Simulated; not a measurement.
# CH2ClI: vertical energies of changing the electron count from a Python script

What does it cost to change the electron count of CH2ClI? Aim: vertical energies of changing the electron count, for CH2ClI, run from a script. SMILES: ClCI.

Computed with an electronic-structure code through its Python package. Level of theory: Hartree-Fock/def2-TZVP.

**Measured values to compare with.**

Chloroiodomethane has been studied in the gas phase by photoionisation. Mass-analysed threshold ionisation in earlier work gave an adiabatic ionisation energy of 9.7506 ± 0.0006 eV [1]. The onset of the parent-ion yield, measured with synchrotron radiation on an effusive beam at 298 K, is 9.71 ± 0.01 eV [1]. The source regards the two as consistent [1], though they differ by 0.04 eV, more than the stated uncertainties. The electron is removed from the iodine nonbonding orbitals, leaving the cation in its ground state [1].

Photoionisation efficiency curves from the same beam experiment gave appearance energies for the fragment ions. Loss of iodine, forming CH₂Cl⁺, begins at 10.79 ± 0.01 eV, and loss of chlorine, forming CH₂I⁺, at 11.66 ± 0.03 eV [1]. The source attributes the former to direct breaking of the C–I bond [1]. Spin–orbit coupling in the free iodine atom lowers this threshold by roughly 0.3 eV relative to a calculation that omits it.

I⁺ appears at 13.15 ± 0.19 eV and ICl⁺ at 15.01 ± 0.02 eV [1]. Both lie above the adiabatic thresholds calculated for barrierless dissociation, ICl⁺ by much the more [1], and they are upper limits to the reaction energies.

For the electronic ground state, earlier experimental work gave a C–Cl length of 1.774 Å, a C–I length of 2.137 Å and a Cl–C–I angle of 112.5° [1].

Sources

[1] "VUV Photofragmentation of Chloroiodomethane: The Iso-CH2I–Cl and Iso-CH2Cl–I Radical Cation Formation" (2020, doi:10.1021/acs.jpca.0c05754)

Compared below:

“VUV Photofragmentation of Chloroiodomethane: The Iso-CH2I–Cl and Iso-CH2Cl–I Radical Cation Formation”, 2020, pmc:8010789 reports, for the gas of CH2ClI at 298 K: ionisation energy 9.71 ± 0.01 eV (adiabatic).

The runs below are set against these values where they give the same quantity.

## 1. The system

Bond lengths: Cl1–C2 1.776 Å, C2–I3 2.099 Å, C2–H4 1.093 Å, C2–H5 1.093 Å. Angles: Cl1–C2–I3 108.4°, Cl1–C2–H4 107.7°, Cl1–C2–H5 107.7°, I3–C2–H4 112.2°, I3–C2–H5 112.2°, H4–C2–H5 108.4°.

The script holds or builds the structure itself.

## 2. Script

run_ip.py

```python
# -*- coding: utf-8 -*-
'''Vertical ionisation energy of CH2ClI.'''

import logging
import sys

import dft

logging.basicConfig(stream=sys.stdout, format='%(name)s: %(message)s')
logger = logging.getLogger('ch2cli')
logger.setLevel(logging.INFO)

BASIS_SET = 'def2-TZVP'
FUNCTIONAL = 'HF'


def total_energy(molecule, charge=0, unpaired=0):
    calc = (
        molecule.calculation()
        .basis(gaussian=BASIS_SET)  # atom-centred Gaussian functions
        .functional(FUNCTIONAL)
    )
    if charge:
        calc = calc.charge(charge)
    if unpaired:
        calc = calc.spin('collinear', total=unpaired)
    return calc.run(threads=1, backend='cpu').report['free_energy_ev']

GEOMETRY = '''
Cl   -1.19150    1.20730   -0.02080
C    -0.08480   -0.18210    0.00550
I     1.88530    0.54010   -0.03100
H    -0.29660   -0.75950    0.90940
H    -0.31250   -0.80580   -0.86310
'''


def main():
    geometry = dft.Crystal.molecule()
    for line in GEOMETRY.strip().splitlines():
        symbol, *xyz = line.split()
        geometry = geometry.atom(symbol, [float(v) for v in xyz])

    # delta-SCF style differences, no relaxation
    parent = total_energy(geometry, 0, 0)
    cation = total_energy(geometry, 1, 1)
    logger.info(f'E(N)   = {parent:.5f} eV')
    logger.info(f'E(N-1) = {cation:.5f} eV  (1 unpaired)')
    logger.info(f'vertical ionisation energy {cation - parent:.3f} eV')


if __name__ == '__main__':
    main()
```

## 3. The calls as engine input

The package turns the script's settings into the engine's input (first run):

```yaml
crystal:
  periodic: [false, false, false]
  atoms:
    - { symbol: Cl, position_ang: [-1.1915, 1.2073, -0.0208] }
    - { symbol: C, position_ang: [-0.0848, -0.1821, 0.0055] }
    - { symbol: I, position_ang: [1.8853, 0.5401, -0.031] }
    - { symbol: H, position_ang: [-0.2966, -0.7595, 0.9094] }
    - { symbol: H, position_ang: [-0.3125, -0.8058, -0.8631] }
basis:
  gaussian:
    orbitals: def2-TZVP
hamiltonian:
  xc: hf
```

## 4. Launch

Launch:

```bash
> python run_ip.py
```

Log:

```text
ch2cli: E(N)   = -21638.63789 eV
ch2cli: E(N-1) = -21629.57593 eV  (1 unpaired)
ch2cli: vertical ionisation energy 9.062 eV
```

It took 32 s on 1 thread of Arm Neoverse V1, shared host; peak memory 0.45 GiB.

## 5. What changed from run to run

The engine's inputs for the other runs:

Run 2, against run 1:

```diff
@@ -13,0 +14,4 @@
+magnetization:
+  spin_polarized: true
+  initial_magnetization: 1.0
+total_charge: 1.0
```

## 6. The runs side by side

One row for each of the 2 runs:

```csv
run,system,unpaired or total moment,energy (eV),<S²>,SCF cycles,CPU time (s)
1,CH2ClI,not set,-21638.6379,0.00,16,2.3
2,"CH2ClI, charge +1",1,-21629.5759,0.76,190,29
```

Totals carry meaning only in balanced differences at one level of theory.

## 7. What came out

| quantity | value |
| --- | --- |
| vertical ionisation energy | 9.062 eV |
| runs compared | 2 |

**Reading.** The ionisation energy is a difference of two total energies at the neutral geometry. Against the measured ionisation energy of CH2ClI, 9.71 eV (298 K; “VUV Photofragmentation of Chloroiodomethane: The Iso-CH2I–Cl and Iso-CH2Cl–I Radical Cation Formation”, 2020, pmc:8010789), the calculated 9.06 eV is off by -6.7 %. 2 values of this kind are on record (9.71 to 9.7506 eV); this one was drawn at random among those near the lowest, those with a stated uncertainty first. The calculated value is vertical, at the geometry of the script. At this unrelaxed geometry removing an electron costs 9.06 eV. Caveats:
- The geometry is a force-field or estimated start, not a minimum of this method, and the basis set is short of its limit. All parts are taken at fixed geometry, without zero-point energy. At an unrelaxed start these energies can be a whole eV from those at the minimum, and a small affinity can change sign.
- def2 sets replace the cores of elements past krypton by effective core potentials.
